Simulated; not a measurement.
# C₄H₄F₆O: one molecule under many settings

Aim: run C₄H₄F₆O under a spread of inputs, and see what each costs and gives.

Method: the settings change from run to run; program: unnamed code, Gaussian basis.

### 1 The molecule

The geometry comes from an earlier relaxation with PBE0-D4 in a triple-zeta def2 set; it is a stationary point, not always the lowest conformer.

SMILES `FCC(F)(F)OCC(F)(F)F`, 15 atoms, charge 0, spin multiplicity 1.

Atoms are counted from 1 here; the program's logs count them from 0.

Bond lengths: F1–C2 1.364 Å, C2–C3 1.515 Å, C2–H12 1.092 Å, C2–H13 1.092 Å, C3–F4 1.354 Å, C3–F5 1.354 Å, C3–O6 1.355 Å, O6–C7 1.412 Å, C7–C8 1.511 Å, C7–H14 1.092 Å, C7–H15 1.092 Å, C8–F9 1.333 Å, C8–F10 1.333 Å, C8–F11 1.337 Å. Angles: F1–C2–C3 109.7°, F1–C2–H12 109.7°, F1–C2–H13 109.7°, C3–C2–H12 108.7°, C3–C2–H13 108.7°, H12–C2–H13 110.3°, C2–C3–F4 110.8°, C2–C3–F5 110.8°, C2–C3–O6 107.8°, F4–C3–F5 105.4°, F4–C3–O6 111.0°, F5–C3–O6 111.0°, C3–O6–C7 115.9°, O6–C7–C8 107.2°, O6–C7–H14 111.5°, O6–C7–H15 111.4°, C8–C7–H14 108.3°, C8–C7–H15 108.3° and more.

### 2 SPW92/cc-pVDZ

Contents of in.yaml:

```yaml
crystal:
  periodic: [false, false, false]
  atoms:
    - {symbol: F, position_ang: [-1.865296, 2.381704, 1.791166]}
    - {symbol: C, position_ang: [-1.333063, 1.136378, 1.624620]}
    - {symbol: C, position_ang: [-0.562168, 1.081575, 0.322031]}
    - {symbol: F, position_ang: [-1.364529, 1.386738, -0.725550]}
    - {symbol: F, position_ang: [0.421649, 2.012290, 0.305082]}
    - {symbol: O, position_ang: [-0.052106, -0.167117, 0.196061]}
    - {symbol: C, position_ang: [0.707175, -0.407939, -0.969781]}
    - {symbol: C, position_ang: [1.163308, -1.847118, -0.917935]}
    - {symbol: F, position_ang: [0.135579, -2.695483, -0.890508]}
    - {symbol: F, position_ang: [1.921917, -2.091919, 0.150428]}
    - {symbol: F, position_ang: [1.889060, -2.112048, -2.009715]}
    - {symbol: H, position_ang: [-2.134130, 0.395025, 1.589197]}
    - {symbol: H, position_ang: [-0.648675, 0.915249, 2.446369]}
    - {symbol: H, position_ang: [0.107999, -0.269875, -1.872465]}
    - {symbol: H, position_ang: [1.591580, 0.231741, -1.009601]}
basis:
  gaussian: {orbitals: cc-pVDZ}
hamiltonian: {xc: {name: SPW92}}
```

Command:

```
$ dft run in.yaml --threads 4 --pin off --events-out ev --progress --plain --max-ram 66560MiB --backend cpu
```

The program printed:

```text
Functional definition: SPW92
  name "SPW92"
  cite "Dirac, Proc. Camb. Phil. Soc. 26, 376 (1930) doi:10.1017/S0305004100016108"
  cite "Slater, Phys. Rev. 81, 385 (1951) doi:10.1103/PhysRev.81.385"
  cite "Perdew & Wang, Phys. Rev. B 45, 13244 (1992) doi:10.1103/PhysRevB.45.13244"
  exchange = slater_x
  correlation = pw_c
1903 factors; their error is unknown
mean field evaluation 1: about -22399.5707 eV, gradient 6.0e1 eV
mean field evaluation 2: about -22393.6470 eV, gradient 8.3e1 eV
mean field evaluation 4: about -22406.2900 eV, gradient 4.5e0 eV
mean field evaluation 8: about -22406.3230 eV, gradient 1.6e-1 eV
mean field evaluation 16: about -22406.2199 eV, gradient 3.0e-4 eV
mean field -22406.21991424 eV, -823.4133943669 hartree, gradient 7.2e-5 eV, S^2 0.000000; 0 other end points of the search recorded, 0 dependent functions left out
reference -22406.21993891 eV, -823.4133952738 hartree; 45, 45 occupied and 129, 129 virtual orbitals, 1903 factors
Total energy: -22406.21993891 eV, -823.4133952738 hartree
```

Wall time 0.95 s (4 threads of AMD EPYC 7R13, shared host).

### 3 CAM-B3LYP/cc-pVTZ-DK

Set apart from the defaults: charge -1, multiplicity 2, atoms shaken by 0.15 Å, relativity set to none, the search for lower states set to full.

Contents of in.yaml:

```yaml
crystal:
  periodic: [false, false, false]
  atoms:
    - {symbol: F, position_ang: [-1.911848, 2.143561, 1.990542]}
    - {symbol: C, position_ang: [-1.526776, 1.174253, 1.704476]}
    - {symbol: C, position_ang: [-0.724883, 0.735192, 0.215301]}
    - {symbol: F, position_ang: [-1.159028, 1.438772, -0.692237]}
    - {symbol: F, position_ang: [0.416641, 2.089251, 0.419910]}
    - {symbol: O, position_ang: [0.034131, -0.121908, 0.060153]}
    - {symbol: C, position_ang: [0.488865, -0.493510, -0.975006]}
    - {symbol: C, position_ang: [1.284997, -1.888129, -0.895712]}
    - {symbol: F, position_ang: [0.103375, -2.490353, -0.785413]}
    - {symbol: F, position_ang: [2.153497, -2.177997, 0.377407]}
    - {symbol: F, position_ang: [1.633237, -2.235597, -2.055611]}
    - {symbol: H, position_ang: [-2.069007, 0.562181, 1.555769]}
    - {symbol: H, position_ang: [-0.557637, 0.877531, 2.393864]}
    - {symbol: H, position_ang: [0.264115, -0.279325, -1.551813]}
    - {symbol: H, position_ang: [1.536698, 0.131243, -1.171146]}
basis:
  gaussian: {orbitals: cc-pVTZ-DK}
total_charge: -1
magnetization: {spin_polarized: true, initial_magnetization: 1}
hamiltonian: {xc: {name: CAM-B3LYP}, pseudopotentials: {relativity: none}}
scf: {lower_state_search: full}
```

Command:

```
$ dft run in.yaml --threads 4 --pin off --events-out ev --progress --plain --max-ram 66560MiB --backend cuda --devices 0, --max-vram 37GiB
```

The program printed:

```text
Functional definition: CAM-B3LYP
  name "CAM-B3LYP"
  cite "Yanai, Tew & Handy, Chem. Phys. Lett. 393, 51 (2004) doi:10.1016/j.cplett.2004.06.011"
  cite "Iikura, Tsuneda, Yanai & Hirao, J. Chem. Phys. 115, 3540 (2001) doi:10.1063/1.1383587"
  cite "Becke, Phys. Rev. A 38, 3098 (1988) doi:10.1103/PhysRevA.38.3098"
  cite "Lee, Yang & Parr, Phys. Rev. B 37, 785 (1988) doi:10.1103/PhysRevB.37.785"
  cite "Vosko, Wilk & Nusair, Can. J. Phys. 58, 1200 (1980) doi:10.1139/p80-159"
  parameter alpha = 0.19
  parameter beta = 0.46
  parameter omega = 0.33/bohr
  parameter ac = 0.81
  # Exact exchange under (alpha + beta erf(omega r))/r, Becke's under what is left of 1/r.
  exchange = (1 - alpha - beta)*b88_x + beta*b88_x_sr(omega) + alpha*exact_x + beta*exact_x_lr(omega)
  correlation = (1 - ac)*vwn5_c + ac*lyp_c
1943 factors; their error is unknown
429 factors; integrals over basis functions are off by at most 8.1e-6 eV
mean field evaluation 1: about -22530.2780 eV, gradient 5.0e1 eV
mean field evaluation 2: about -22524.7212 eV, gradient 6.7e1 eV
mean field evaluation 4: about -22539.0377 eV, gradient 6.6e0 eV
mean field evaluation 8: about -22539.2169 eV, gradient 3.7e-1 eV
mean field evaluation 16: about -22539.1981 eV, gradient 3.8e-1 eV
mean field evaluation 32: about -22530.2447 eV, gradient 5.0e1 eV
mean field evaluation 64: about -22539.0614 eV, gradient 8.2e-3 eV
mean field evaluation 96: about -22539.1987 eV, gradient 1.8e-3 eV
mean field evaluation 128: about -22539.1488 eV, gradient 4.4e0 eV
mean field -22539.19870876 eV, -828.3002749292 hartree, gradient 2.9e-5 eV, S^2 0.757384; 8 other end points of the search recorded, 0 dependent functions left out
reference -22539.19884104 eV, -828.3002797905 hartree; 46, 45 occupied and 340, 341 virtual orbitals, 1943 factors
WARN: the results are in doubt because the basis set is contracted for relativity, which is off
Total energy: -22539.19884104 eV, -828.3002797905 hartree
In doubt: the basis set is contracted for relativity, which is off
```

Run time: 32 s. Hardware: 1 × H100 (card shared with other runs) with 4 threads of AMD EPYC 7R13, shared host; peak host memory 1.1 GiB.

⟨S²⟩ 0.757. The log holds a warning on this run.

### 4 wB97M-V/ANO-RCC-VTZP

This run has a point charge of 1.00 e beside it.

Contents of in.yaml:

```yaml
crystal:
  periodic: [false, false, false]
  atoms:
    - {symbol: F, position_ang: [-1.865296, 2.381704, 1.791166]}
    - {symbol: C, position_ang: [-1.333063, 1.136378, 1.624620]}
    - {symbol: C, position_ang: [-0.562168, 1.081575, 0.322031]}
    - {symbol: F, position_ang: [-1.364529, 1.386738, -0.725550]}
    - {symbol: F, position_ang: [0.421649, 2.012290, 0.305082]}
    - {symbol: O, position_ang: [-0.052106, -0.167117, 0.196061]}
    - {symbol: C, position_ang: [0.707175, -0.407939, -0.969781]}
    - {symbol: C, position_ang: [1.163308, -1.847118, -0.917935]}
    - {symbol: F, position_ang: [0.135579, -2.695483, -0.890508]}
    - {symbol: F, position_ang: [1.921917, -2.091919, 0.150428]}
    - {symbol: F, position_ang: [1.889060, -2.112048, -2.009715]}
    - {symbol: H, position_ang: [-2.134130, 0.395025, 1.589197]}
    - {symbol: H, position_ang: [-0.648675, 0.915249, 2.446369]}
    - {symbol: H, position_ang: [0.107999, -0.269875, -1.872465]}
    - {symbol: H, position_ang: [1.591580, 0.231741, -1.009601]}
basis:
  gaussian: {orbitals: ANO-RCC-VTZP, point_charges: [{charge: 1.00, position_ang: [6.245, -0.902, 0.276]}]}
hamiltonian: {xc: {name: wB97M-V}}
```

Launched as before.

The program printed:

```text
Functional definition: wB97M-V
  name "wB97M-V"
  cite "Mardirossian & Head-Gordon, J. Chem. Phys. 144, 214110 (2016) doi:10.1063/1.4952647"
  cite "Becke, J. Chem. Phys. 107, 8554 (1997) doi:10.1063/1.475007"
  cite "Vydrov & Van Voorhis, J. Chem. Phys. 133, 244103 (2010) doi:10.1063/1.3521275"
  # Of w^i u^j: cxij and so on, Table III.
  parameter omega = 0.3/bohr
  parameter cx = 0.15
  parameter cx01 = 1.007
  parameter cx10 = 0.259
  parameter css00 = 0.443
  parameter css04 = -1.437
  parameter css10 = -4.535
  parameter css20 = -3.390
  parameter css43 = 4.278
  parameter cos00 = 1.000
  parameter cos10 = 1.358
  parameter cos20 = 2.924
  parameter cos21 = -8.812
  parameter cos60 = -1.390
  parameter cos61 = 9.142
  parameter b = 6.0
  parameter c = 0.01
  gx(w, u) = 1 - cx + cx01*u + cx10*w
  gss(w, u) = css00 + css04*u^4 + css10*w + css20*w^2 + css43*w^4*u^3
  gos(w, u) = cos00 + cos10*w + (cos20 + cos21*u)*w^2 + (cos60 + cos61*u)*w^6
  exchange = spin_sum(e_x_unif_sr(omega)*gx(b97_w, b97_u_x)) + cx*exact_x_sr(omega) + exact_x_lr(omega)
  correlation = spin_sum(e_c_pw_mod_same_spin*gss(b97_w, b97_u_same))
      + integral(e_c_pw_mod_opposite_spin*gos(b97_w_opposite, b97_u_opposite)) + vv10(b, c)
2578 factors; their error is unknown
585 factors; integrals over basis functions are off by at most 7.8e-6 eV
mean field evaluation 1: about -22577.4763 eV, gradient 6.4e1 eV
mean field evaluation 2: about -22578.4104 eV, gradient 6.4e1 eV
mean field evaluation 4: about -22583.6950 eV, gradient 1.9e0 eV
mean field evaluation 8: about -22583.7132 eV, gradient 4.7e-2 eV
mean field evaluation 16: about -22583.7269 eV, gradient 1.3e-4 eV
mean field -22583.72689808 eV, -829.9366557044 hartree, gradient 5.9e-5 eV, S^2 0.000000; 0 other end points of the search recorded, 0 dependent functions left out
reference -22583.72700504 eV, -829.9366596351 hartree; 45, 45 occupied and 341, 341 virtual orbitals, 2578 factors
Total energy: -22583.72700504 eV, -829.9366596351 hartree
Relativity: scalar
```

It took 8 s on 1 × H100 (card shared with other runs) with 4 threads of AMD EPYC 7R13, shared host; peak host memory 1.3 GiB.

### 5 B3LYP/def2-TZVP

This run has charge +1, multiplicity 2, D3(BJ) with three-body dispersion.

in.yaml: that of step 4 with these lines changed.

```diff
@@ -19,3 +19,6 @@
 basis:
-  gaussian: {orbitals: ANO-RCC-VTZP, point_charges: [{charge: 1.00, position_ang: [6.245, -0.902, 0.276]}]}
-hamiltonian: {xc: {name: wB97M-V}}
+  gaussian: {orbitals: def2-TZVP}
+total_charge: 1
+magnetization: {spin_polarized: true, initial_magnetization: 1}
+hamiltonian: {xc: {name: B3LYP}, dispersion: d3bjatm}
+output: {forces: true}
```

Launched as before.

The program printed:

```text
Functional definition: B3LYP
  name "B3LYP"
  cite "Stephens, Devlin, Chabalowski & Frisch, J. Phys. Chem. 98, 11623 (1994) doi:10.1021/j100096a001"
  cite "Becke, Phys. Rev. A 38, 3098 (1988) doi:10.1103/PhysRevA.38.3098"
  cite "Lee, Yang & Parr, Phys. Rev. B 37, 785 (1988) doi:10.1103/PhysRevB.37.785"
  cite "Vosko, Wilk & Nusair, Can. J. Phys. 58, 1200 (1980) doi:10.1139/p80-159"
  parameter a0 = 0.2
  parameter ax = 0.72
  parameter ac = 0.81
  exchange = (1 - a0 - ax)*slater_x + ax*b88_x + a0*exact_x
  correlation = (1 - ac)*vwn_rpa_c + ac*lyp_c
1983 factors; their error is unknown
mean field evaluation 1: about -22547.1309 eV, gradient 6.1e1 eV
mean field evaluation 2: about -22530.1035 eV, gradient 9.6e1 eV
mean field evaluation 4: about -22556.8007 eV, gradient 2.5e1 eV
mean field evaluation 8: about -22559.3093 eV, gradient 1.2e0 eV
mean field evaluation 16: about -22559.3442 eV, gradient 1.2e-2 eV
mean field evaluation 32: about -22559.3442 eV, gradient 8.6e-5 eV
mean field evaluation 64: about -22558.6216 eV, gradient 2.7e0 eV
mean field -22559.34415528 eV, -829.0406064339 hartree, gradient 8.1e-7 eV, S^2 0.754103; 10 other end points of the search recorded, 0 dependent functions left out
the calculation of the forces begins
reference -22559.34440986 eV, -829.0406157893 hartree; 45, 44 occupied and 320, 321 virtual orbitals, 1983 factors
Total energy: -22559.83052190 eV, -829.0584800774 hartree
Atom 0 at    -1.865296     2.381704     1.791166 Å, force     0.271270    -0.656876    -0.077673 eV/Å
Atom 1 at    -1.333063     1.136378     1.624620 Å, force    -0.031909     0.810623    -0.375927 eV/Å
Atom 2 at    -0.562168     1.081575     0.322031 Å, force    -1.536777     3.970897     0.216545 eV/Å
Atom 3 at    -1.364529     1.386738    -0.725550 Å, force     0.329501    -0.702246     0.199840 eV/Å
Atom 4 at     0.421649     2.012290     0.305082 Å, force     0.054480    -0.802403     0.040223 eV/Å
Atom 5 at    -0.052106    -0.167117     0.196061 Å, force     1.030792    -1.381000    -0.924239 eV/Å
Atom 6 at     0.707175    -0.407939    -0.969781 Å, force     0.105264    -1.268499     0.489657 eV/Å
Atom 7 at     1.163308    -1.847118    -0.917935 Å, force     0.697628    -1.634184    -0.189072 eV/Å
Atom 8 at     0.135579    -2.695483    -0.890508 Å, force    -0.331658     0.279008     0.031590 eV/Å
Atom 9 at     1.921917    -2.091919     0.150428 Å, force    -0.035179     0.374056     0.206801 eV/Å
Atom 10 at     1.889060    -2.112048    -2.009715 Å, force    -0.146747     0.437022    -0.011025 eV/Å
Atom 11 at    -2.134130     0.395025     1.589197 Å, force    -0.292754    -0.347857     0.260275 eV/Å
Atom 12 at    -0.648675     0.915249     2.446369 Å, force     0.054339    -0.220085     0.469262 eV/Å
Atom 13 at     0.107999    -0.269875    -1.872465 Å, force    -0.292694     0.512625    -0.284800 eV/Å
Atom 14 at     1.591580     0.231741    -1.009601 Å, force     0.124444     0.628920    -0.051458 eV/Å
Dipole moment:    -0.284141     0.363983     0.290686 e Å
```

Run time: 22 s. Hardware: 1 × H100 (card shared with other runs) with 4 threads of AMD EPYC 7R13, shared host; peak host memory 1 GiB.

Largest force 4.263 eV/Å, ⟨S²⟩ 0.754.

### 6 PBE-QIDH/pcseg-2

This run has the search for lower states set to full.

in.yaml: that of step 5 with these lines changed.

```diff
@@ -19,6 +19,4 @@
 basis:
-  gaussian: {orbitals: def2-TZVP}
-total_charge: 1
-magnetization: {spin_polarized: true, initial_magnetization: 1}
-hamiltonian: {xc: {name: B3LYP}, dispersion: d3bjatm}
-output: {forces: true}
+  gaussian: {orbitals: pcseg-2}
+hamiltonian: {xc: {name: PBE-QIDH}}
+scf: {lower_state_search: full}
```

Same command.

The program printed:

```text
Functional definition: PBE-QIDH
  name "PBE-QIDH"
  cite "Brémond, Sancho-García, Pérez-Jiménez & Adamo, J. Chem. Phys. 141, 031101 (2014) doi:10.1063/1.4890314"
  cite "Perdew, Burke & Ernzerhof, Phys. Rev. Lett. 77, 3865 (1996) doi:10.1103/PhysRevLett.77.3865"
  parameter a = 3^(-1/3)
  parameter c = 1/3
  exchange = (1 - a)*pbe_x + a*exact_x
  correlation = (1 - c)*pbe_c + c*(mp2_os + mp2_ss)
2352 factors; integrals over basis functions are off by at most 8.1e-4 eV
mean field evaluation 1: about -22516.0616 eV, gradient 5.7e1 eV
mean field evaluation 2: about -22516.3084 eV, gradient 5.7e1 eV
mean field evaluation 4: about -22521.5205 eV, gradient 4.3e0 eV
mean field evaluation 8: about -22521.5675 eV, gradient 3.3e-1 eV
mean field evaluation 16: about -22521.5677 eV, gradient 1.8e-4 eV
mean field -22521.56773435 eV, -827.6523485705 hartree, gradient 4.7e-6 eV, S^2 0.000000; 0 other end points of the search recorded, 0 dependent functions left out
11 core orbitals not correlated: weight in the atoms' cores, before any rotation towards them, 1.000 or more for the frozen orbitals, at most 0.000 for the correlated occupied ones
reference -22521.56774735 eV, -827.6523490482 hartree; 34, 34 occupied and 341, 341 virtual orbitals, 2352 factors
second order -69.92281790 eV of doubles, -0.00000000 eV of singles
Total energy: -22544.87535332 eV, -828.5088877691 hartree
```

It took 6.5 s on 1 × H100 (card shared with other runs) with 4 threads of AMD EPYC 7R13, shared host; peak host memory 1.8 GiB.

### 7 PBEsol/cc-pVDZ

This run has unrestricted orbitals, the search for lower states set to off.

in.yaml: that of step 6 with these lines changed.

```diff
@@ -19,4 +19,6 @@
 basis:
-  gaussian: {orbitals: pcseg-2}
-hamiltonian: {xc: {name: PBE-QIDH}}
-scf: {lower_state_search: full}
+  gaussian: {orbitals: cc-pVDZ}
+magnetization: {spin_polarized: true, initial_magnetization: 0}
+hamiltonian: {xc: {name: PBEsol}}
+scf: {lower_state_search: off}
+output: {forces: true}
```

Command:

```
$ dft run in.yaml --threads 4 --pin off --events-out ev --progress --plain --max-ram 66560MiB --backend cpu
```

The program printed:

```text
Functional definition: PBEsol
  name "PBEsol"
  cite "Perdew et al., Phys. Rev. Lett. 100, 136406 (2008) doi:10.1103/PhysRevLett.100.136406"
  cite "Perdew, Burke & Ernzerhof, Phys. Rev. Lett. 77, 3865 (1996) doi:10.1103/PhysRevLett.77.3865"
  parent pbesol
  exchange = pbesol_x
  correlation = pbesol_c
these checks for a lower state are left out or cut short: stability, starts, cluster_reference, orbital_swaps, neighbouring_geometries, increment
1903 factors; their error is unknown
mean field evaluation 1: about -22462.2402 eV, gradient 4.1e1 eV
mean field evaluation 2: about -22457.2525 eV, gradient 5.6e1 eV
mean field evaluation 4: about -22468.3806 eV, gradient 3.0e0 eV
mean field evaluation 8: about -22468.4081 eV, gradient 8.9e-2 eV
mean field evaluation 16: about -22468.3049 eV, gradient 1.2e-4 eV
mean field -22468.30490445 eV, -825.6949756745 hartree, gradient 6.6e-6 eV, S^2 0.000000; 0 other end points of the search recorded, 0 dependent functions left out
the calculation of the forces begins
reference -22468.30493077 eV, -825.6949766417 hartree; 45, 45 occupied and 129, 129 virtual orbitals, 1903 factors
Total energy: -22468.30493077 eV, -825.6949766417 hartree
Atom 0 at    -1.865296     2.381704     1.791166 Å, force    -0.166374     0.446339     0.017238 eV/Å
Atom 1 at    -1.333063     1.136378     1.624620 Å, force     0.073060     0.339049    -0.332386 eV/Å
Atom 2 at    -0.562168     1.081575     0.322031 Å, force    -0.137383    -0.100359     0.299944 eV/Å
Atom 3 at    -1.364529     1.386738    -0.725550 Å, force    -0.422797     0.146533    -0.534119 eV/Å
Atom 4 at     0.421649     2.012290     0.305082 Å, force     0.510160     0.472446     0.004957 eV/Å
Atom 5 at    -0.052106    -0.167117     0.196061 Å, force    -0.016182    -0.586523     0.382104 eV/Å
Atom 6 at     0.707175    -0.407939    -0.969781 Å, force    -0.055634    -0.340409     0.295038 eV/Å
Atom 7 at     1.163308    -1.847118    -0.917935 Å, force    -0.147646     0.443520    -0.003363 eV/Å
Atom 8 at     0.135579    -2.695483    -0.890508 Å, force    -0.590696    -0.412804     0.023659 eV/Å
Atom 9 at     1.921917    -2.091919     0.150428 Å, force     0.394276    -0.079255     0.597314 eV/Å
Atom 10 at     1.889060    -2.112048    -2.009715 Å, force     0.390949    -0.098499    -0.613770 eV/Å
Atom 11 at    -2.134130     0.395025     1.589197 Å, force    -0.449931    -0.543032    -0.024471 eV/Å
Atom 12 at    -0.648675     0.915249     2.446369 Å, force     0.449063    -0.228127     0.494419 eV/Å
Atom 13 at     0.107999    -0.269875    -1.872465 Å, force    -0.364640     0.119319    -0.563706 eV/Å
Atom 14 at     1.591580     0.231741    -1.009601 Å, force     0.533776     0.421803    -0.042859 eV/Å
Dipole moment:     0.030909    -0.080081     0.001838 e Å
Checks for a lower state left out: stability, starts, cluster_reference, orbital_swaps, neighbouring_geometries, increment
```

Run time: 2.1 s. Hardware: 4 threads of AMD EPYC 7R13, shared host.

Largest force 0.734 eV/Å, dipole 0.41 D, ⟨S²⟩ 0.000.

(Part 1 of 2 ends here.)
